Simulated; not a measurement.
# NaTl: energy and pressure over a range of volumes, part 2 of 2

Aim: scale the cell of NaTl up and down at fixed shape and fractional positions, and get the equilibrium volume and bulk modulus with LAPW, PAW and all-electron datasets made for the crystal.

DFT PBEsol; a database cell (COD). «Crystal datasets» are all-electron PAW datasets made for this crystal. The steps go on from the part before.

### Step 9. Volume × 1.02, PAW

Contents of input.yaml:

```yaml
crystal:
  lattice:
    - [0.0, 3.760037807, 3.760037807]
    - [3.760037807, 0.0, 3.760037807]
    - [3.760037807, 3.760037807, 0.0]
  atoms:
    - { symbol: Na, position: [0.5, 0.5, 0.5] }
    - { symbol: Na, position: [0.75, 0.75, 0.75] }
    - { symbol: Tl, position: [0.0, 0.0, 0.0] }
    - { symbol: Tl, position: [0.25, 0.25, 0.25] }
kpoints:
  mp_grid: { grid: [10, 10, 10] }
scf:
  occupations: { method: fermi_dirac, width: 0.05 }
hamiltonian:
  xc: pbesol
  pseudopotentials: { kind: paw }
output:
  forces: true
  stress: true
  eigenvalues: true
  efg: { contact_densities: true }
  write_density: true
  write_potential: true
  elf: true
  volumetric_format: npy
```

The run is started by

```console
dft run input.yaml --threads 1 --pin off --max-ram 4096MiB --backend cpu --events-out ev --progress --plain --runs-dir out
```

Standard output, shortened:

```text
Tl: output.efg is read without spin–orbit coupling, which moves field gradients at and beside such atoms by some per cent and up to a factor of two; PAW files take it under magnetization.noncollinear and magnetization.spin_orbit
[...]
Pseudopotentials: kind: paw
Pseudopotential: Na, paw, valence charge 9, recommended cutoff 420 eV (normal)
Pseudopotential: Tl, paw, valence charge 13, recommended cutoff 420 eV (normal)
Functional definition: PBEsol
[...]
Crystal: 4 atoms, lattice volume = 106.318 Å³
Basis set: ecut = 420 eV, 2085 PW (Γ), exchange–correlation on 72×72×72 points (8 copies of the dense FFT grid, shifted against one another)
Bands: 27, of which v1, the nominal top of the filled ones, is band 22 counted from 1 (21 counted from 0)
Symmetry: 48 space group operations
Space group: Fd-3m (ITA 227), of the structure as read, at distance tolerance 4.7e-5 Å
k-points: 47 of 1000
[...]
--- Stress (GPa, compression-positive) ---
       -0.337865      -0.000000      -0.000000
       -0.000000      -0.337865      -0.000000
       -0.000000      -0.000000      -0.337865
  P = ⅓ Tr σ = -0.3379 GPa (-3.379 kbar)
--- PAW observables at the nuclei: V_zz in 10²¹ V/m², potentials from the cell's mean, atoms counted from 1 ---
  atom   1  Na V_zz =    +0.000000   η = 0.0000   by run symmetry: forbidden
            electrostatic potential = -979.745169 V   contact ρ = 5877.604381 e/Å³
  atom   2  Na V_zz =    +0.000000   η = 0.0000   by run symmetry: forbidden
            electrostatic potential = -979.745169 V   contact ρ = 5877.604381 e/Å³
  atom   3  Tl V_zz =    +0.000000   η = 0.0000   by run symmetry: forbidden
            electrostatic potential = -17129.969405 V   contact ρ = 15264434.423932 e/Å³
  atom   4  Tl V_zz =    -0.000000   η = 0.0000   by run symmetry: forbidden
            electrostatic potential = -17129.969405 V   contact ρ = 15264434.423932 e/Å³
--- Band table (eV; the first three rows and the last of 47) ---
[... band rows left out ...]
[...]
```

Run time: 7.7 s. Hardware: 1 thread of AMD EPYC 7R43 (Zen 3), shared host; peak memory 0.53 GiB.

This run gives: pressure -0.34 GPa; no gap.

### Step 10. Volume × 1.02, crystal datasets

input.yaml: that of step 9 with these lines changed.

```diff
@@ -16,3 +16,3 @@
   xc: pbesol
-  pseudopotentials: { kind: paw }
+  pseudopotentials: { kind: all_electron, datasets: crystal }
 output:
@@ -22,5 +22 @@
   efg: { contact_densities: true }
-  write_density: true
-  write_potential: true
-  elf: true
-  volumetric_format: npy
```

The run is started by

```console
dft run input.yaml --threads 1 --pin off --max-ram 4096MiB --backend cpu --events-out ev --progress --plain --runs-dir out
```

Standard output, shortened:

```text
[...]
Tl: output.efg is read without spin–orbit coupling, which moves field gradients at and beside such atoms by some per cent and up to a factor of two; PAW files take it under magnetization.noncollinear and magnetization.spin_orbit
[...]
[... 4 set-up lines as earlier in the session ...]
[...]
Crystal: 4 atoms, lattice volume = 106.318 Å³
Basis set: ecut = 240 eV, 893 PW (Γ), exchange–correlation on 54×54×54 points (8 copies of the dense FFT grid, shifted against one another)
Bands: 27, of which v1, the nominal top of the filled ones, is band 22 counted from 1 (21 counted from 0)
[...]
--- Stress (GPa, compression-positive) ---
       -0.340156       0.000000      -0.000000
        0.000000      -0.340156      -0.000000
       -0.000000      -0.000000      -0.340156
  P = ⅓ Tr σ = -0.3402 GPa (-3.402 kbar)
--- PAW observables at the nuclei: V_zz in 10²¹ V/m², potentials from the cell's mean, atoms counted from 1 ---
  atom   1  Na V_zz =    +0.000000   η = 0.0000   by run symmetry: forbidden
            electrostatic potential = -978.743422 V   contact ρ = 5880.426504 e/Å³
  atom   2  Na V_zz =    +0.000000   η = 0.0000   by run symmetry: forbidden
            electrostatic potential = -978.743422 V   contact ρ = 5880.426504 e/Å³
  atom   3  Tl V_zz =    +0.000000   η = 0.0000   by run symmetry: forbidden
            electrostatic potential = -17127.033877 V   contact ρ = 15254219.402395 e/Å³
  atom   4  Tl V_zz =    +0.000000   η = 0.0000   by run symmetry: forbidden
            electrostatic potential = -17127.033877 V   contact ρ = 15254219.402395 e/Å³
--- Band table (eV; the first three rows and the last of 47) ---
[... band rows left out ...]
[...]
```

Wall time 13 s (1 thread of AMD EPYC 7R43 (Zen 3), shared host); peak memory 0.61 GiB.

Read from it: pressure -0.34 GPa; no gap.

### Step 11. Volume × 1.06, LAPW

Contents of input.yaml:

```yaml
crystal:
  lattice:
    - [0.0, 3.8085597756, 3.8085597756]
    - [3.8085597756, 0.0, 3.8085597756]
    - [3.8085597756, 3.8085597756, 0.0]
  atoms:
    - { symbol: Na, position: [0.5, 0.5, 0.5] }
    - { symbol: Na, position: [0.75, 0.75, 0.75] }
    - { symbol: Tl, position: [0.0, 0.0, 0.0] }
    - { symbol: Tl, position: [0.25, 0.25, 0.25] }
kpoints:
  mp_grid: { grid: [10, 10, 10] }
  band_path:
    path:
      - [0.0, 0.0, 0.0]
      - [0.5, 0.0, 0.5]
      - [0.625, 0.25, 0.625]
      - [0.375, 0.375, 0.75]
      - [0.0, 0.0, 0.0]
      - [0.5, 0.5, 0.5]
      - [0.5, 0.25, 0.75]
      - [0.5, 0.0, 0.5]
    npoints: 5
scf:
  occupations: { method: fermi_dirac, width: 0.05 }
hamiltonian:
  xc: pbesol
  pseudopotentials: { kind: all_electron, lapw: { basis_error: 0.001 } }
output:
  forces: true
  stress: true
  eigenvalues: true
```

The run is started by

```console
dft run input.yaml --threads 1 --pin off --max-ram 4096MiB --backend cpu --events-out ev --progress --plain --runs-dir out
```

Standard output, shortened:

```text
LAPW: plane waves up to 6.895 Å⁻¹, error target 1.0e-3 eV per atom; small_component_spin mean_spin; Na in spheres of 1.649 Å, 9 of its electrons in bands, Dirac shells []; Tl in spheres of 1.649 Å, 35 of its electrons in bands, Dirac shells []
[...]
[... 4 set-up lines as earlier in the session ...]
[...]
Crystal: 4 atoms, lattice volume = 110.487 Å³
Basis set: ecut = 181.12880211294063 eV, 609 PW (Γ), exchange–correlation at level 2
Bands: 53, of which v1, the nominal top of the filled ones, is band 44 counted from 1 (43 counted from 0)
[... 1 set-up line as earlier in the session ...]
Space group: Fd-3m (ITA 227), of the structure as read, at distance tolerance 4.8e-5 Å
k-points: 47 of 1000
[...]
SCF iter   7: F=-1110075.144849 eV  HF=-1110075.144849 eV  |F-HF|=6.33e-8  |Δ(HF+E_count)|=   1.01e-6  Δρ=8.95e-6  dr2=7.08e-8  ethr=1.71e-9  ⟨swp⟩=2.7  Hψ=7479  notcnv=0
[...]
NSCF: frozen V_eff on 36 k-points
SCF converged after 7 iterations
Free energy (F): -1110075.144849 eV
[...]
E sigma→0 (E₀):  -1110075.138903 eV
Entropy (-TS):   -0.011892 eV (-2.973 meV/atom)
Fermi energy:    9.587502 eV
[...]
--- Forces (eV/Å), atoms counted from 1 ---
  atom   1  Na     0.00000000     0.00000000     0.00000000
  atom   2  Na     0.00000000     0.00000000     0.00000000
  atom   3  Tl    -0.00000000     0.00000000     0.00000000
  atom   4  Tl     0.00000000    -0.00000000    -0.00000000
[...]
--- Stress (GPa, compression-positive) ---
       -1.065462      -0.000000      -0.000000
       -0.000000      -1.065462      -0.000000
       -0.000000      -0.000000      -1.065462
  P = ⅓ Tr σ = -1.0655 GPa (-10.655 kbar)
--- Band table (eV; the first three rows and the last of 47) ---
[...]
```

It took 36 s on 1 thread of AMD EPYC 7R43 (Zen 3), shared host; peak memory 0.59 GiB.

This run gives: pressure -1.07 GPa; no gap.

### Step 12. Volume × 1.06, PAW

Contents of input.yaml:

```yaml
crystal:
  lattice:
    - [0.0, 3.8085597756, 3.8085597756]
    - [3.8085597756, 0.0, 3.8085597756]
    - [3.8085597756, 3.8085597756, 0.0]
  atoms:
    - { symbol: Na, position: [0.5, 0.5, 0.5] }
    - { symbol: Na, position: [0.75, 0.75, 0.75] }
    - { symbol: Tl, position: [0.0, 0.0, 0.0] }
    - { symbol: Tl, position: [0.25, 0.25, 0.25] }
kpoints:
  mp_grid: { grid: [10, 10, 10] }
scf:
  occupations: { method: fermi_dirac, width: 0.05 }
hamiltonian:
  xc: pbesol
  pseudopotentials: { kind: paw }
output:
  forces: true
  stress: true
  eigenvalues: true
  efg: { contact_densities: true }
```

The run is started by

```console
dft run input.yaml --threads 1 --pin off --max-ram 4096MiB --backend cpu --events-out ev --progress --plain --runs-dir out
```

Standard output, shortened:

```text
Tl: output.efg is read without spin–orbit coupling, which moves field gradients at and beside such atoms by some per cent and up to a factor of two; PAW files take it under magnetization.noncollinear and magnetization.spin_orbit
[...]
[... 4 set-up lines as earlier in the session ...]
[...]
Crystal: 4 atoms, lattice volume = 110.487 Å³
Basis set: ecut = 420 eV, 2109 PW (Γ), exchange–correlation on 80×80×80 points (8 copies of the dense FFT grid, shifted against one another)
Bands: 27, of which v1, the nominal top of the filled ones, is band 22 counted from 1 (21 counted from 0)
[... 2 set-up lines as earlier in the session ...]
k-points: 47 of 1000
[...]
--- Stress (GPa, compression-positive) ---
       -1.065286       0.000000       0.000000
        0.000000      -1.065286       0.000000
        0.000000       0.000000      -1.065286
  P = ⅓ Tr σ = -1.0653 GPa (-10.653 kbar)
--- PAW observables at the nuclei: V_zz in 10²¹ V/m², potentials from the cell's mean, atoms counted from 1 ---
  atom   1  Na V_zz =    -0.000000   η = 0.0000   by run symmetry: forbidden
            electrostatic potential = -979.234111 V   contact ρ = 5877.563233 e/Å³
  atom   2  Na V_zz =    -0.000000   η = 0.0000   by run symmetry: forbidden
            electrostatic potential = -979.234111 V   contact ρ = 5877.563233 e/Å³
  atom   3  Tl V_zz =    -0.000000   η = 0.0000   by run symmetry: forbidden
            electrostatic potential = -17129.494055 V   contact ρ = 15264447.323014 e/Å³
  atom   4  Tl V_zz =    +0.000000   η = 0.0000   by run symmetry: forbidden
            electrostatic potential = -17129.494055 V   contact ρ = 15264447.323014 e/Å³
--- Band table (eV; the first three rows and the last of 47) ---
[... band rows left out ...]
[...]
```

It took 6.2 s on 1 thread of AMD EPYC 7R43 (Zen 3), shared host; peak memory 0.53 GiB.

This run gives: pressure -1.07 GPa; no gap.

### Step 13. Volume × 1.06, crystal datasets

input.yaml: that of step 12 with these lines changed.

```diff
@@ -16,3 +16,3 @@
   xc: pbesol
-  pseudopotentials: { kind: paw }
+  pseudopotentials: { kind: all_electron, datasets: crystal }
 output:
```

The run is started by

```console
dft run input.yaml --threads 1 --pin off --max-ram 4096MiB --backend cpu --events-out ev --progress --plain --runs-dir out
```

Standard output, shortened:

```text
[...]
band count auto-derived: 28 (N_el = 44.0; filled up to band 22; 27 by the electrons, moments and atoms)
Tl: output.efg is read without spin–orbit coupling, which moves field gradients at and beside such atoms by some per cent and up to a factor of two; PAW files take it under magnetization.noncollinear and magnetization.spin_orbit
[...]
[... 4 set-up lines as earlier in the session ...]
[...]
Crystal: 4 atoms, lattice volume = 110.487 Å³
Basis set: ecut = 240 eV, 941 PW (Γ), exchange–correlation on 60×60×60 points (8 copies of the dense FFT grid, shifted against one another)
[...]
--- Stress (GPa, compression-positive) ---
       -1.066837       0.000000      -0.000000
       -0.000000      -1.066837      -0.000000
        0.000000      -0.000000      -1.066837
  P = ⅓ Tr σ = -1.0668 GPa (-10.668 kbar)
--- PAW observables at the nuclei: V_zz in 10²¹ V/m², potentials from the cell's mean, atoms counted from 1 ---
  atom   1  Na V_zz =    +0.000000   η = 0.0000   by run symmetry: forbidden
            electrostatic potential = -978.234507 V   contact ρ = 5880.385582 e/Å³
  atom   2  Na V_zz =    +0.000000   η = 0.0000   by run symmetry: forbidden
            electrostatic potential = -978.234507 V   contact ρ = 5880.385582 e/Å³
  atom   3  Tl V_zz =    -0.000000   η = 0.0000   by run symmetry: forbidden
            electrostatic potential = -17126.557724 V   contact ρ = 15254232.456962 e/Å³
  atom   4  Tl V_zz =    +0.000000   η = 0.0000   by run symmetry: forbidden
            electrostatic potential = -17126.557724 V   contact ρ = 15254232.456962 e/Å³
--- Band table (eV; the first three rows and the last of 47) ---
[... band rows left out ...]
[...]
```

Wall time 13 s (1 thread of AMD EPYC 7R43 (Zen 3), shared host); peak memory 0.66 GiB.

Read from it: pressure -1.07 GPa; no gap.

### Step 14. All volumes together

| method | volume (Å³/atom) | F above the lowest (meV/atom) | pressure (GPa) |
| --- | --- | --- | --- |
| LAPW | 25.016 | 3.5 | 1.14 |
| LAPW | 25.798 | 0.0 | 0.33 |
| LAPW | 26.579 | 0.1 | -0.34 |
| LAPW | 27.622 | 4.7 | -1.07 |
| PAW | 25.016 | 3.5 | 1.14 |
| PAW | 25.798 | 0.0 | 0.34 |
| PAW | 26.579 | 0.1 | -0.34 |
| PAW | 27.622 | 4.7 | -1.07 |
| crystal datasets | 25.016 | – | 1.14 |
| crystal datasets | 25.798 | – | 0.33 |
| crystal datasets | 26.579 | – | -0.34 |
| crystal datasets | 27.622 | – | -1.07 |

### Step 15. What came out

The summary covers parts 1 to 2.

| quantity | value |
| --- | --- |
| equilibrium volume (LAPW) | 26.169 Å³/atom |
| bulk modulus (LAPW) | 22.6 GPa |
| its pressure derivative (LAPW) | 5.1 |
| equilibrium volume (PAW) | 26.169 Å³/atom |
| bulk modulus (PAW) | 22.6 GPa |
| its pressure derivative (PAW) | 5.1 |
| equilibrium volume (crystal datasets) | 26.166 Å³/atom |
| bulk modulus (crystal datasets) | 22.6 GPa |
| its pressure derivative (crystal datasets) | 5.1 |

What this shows: By LAPW, the pressure vanishes at 26.17 Å³/atom (+0.4 % from the starting cell) and the bulk modulus there is 22.6 GPa (Birch-Murnaghan, third order). PAW's volume lies less than 0.01 % and its modulus less than 0.1 % from LAPW's. No thermal or zero-point expansion is included. Spin-orbit coupling is left out, though the cell holds Tl; in elements this heavy it can shift bands and gaps by tenths of an eV.
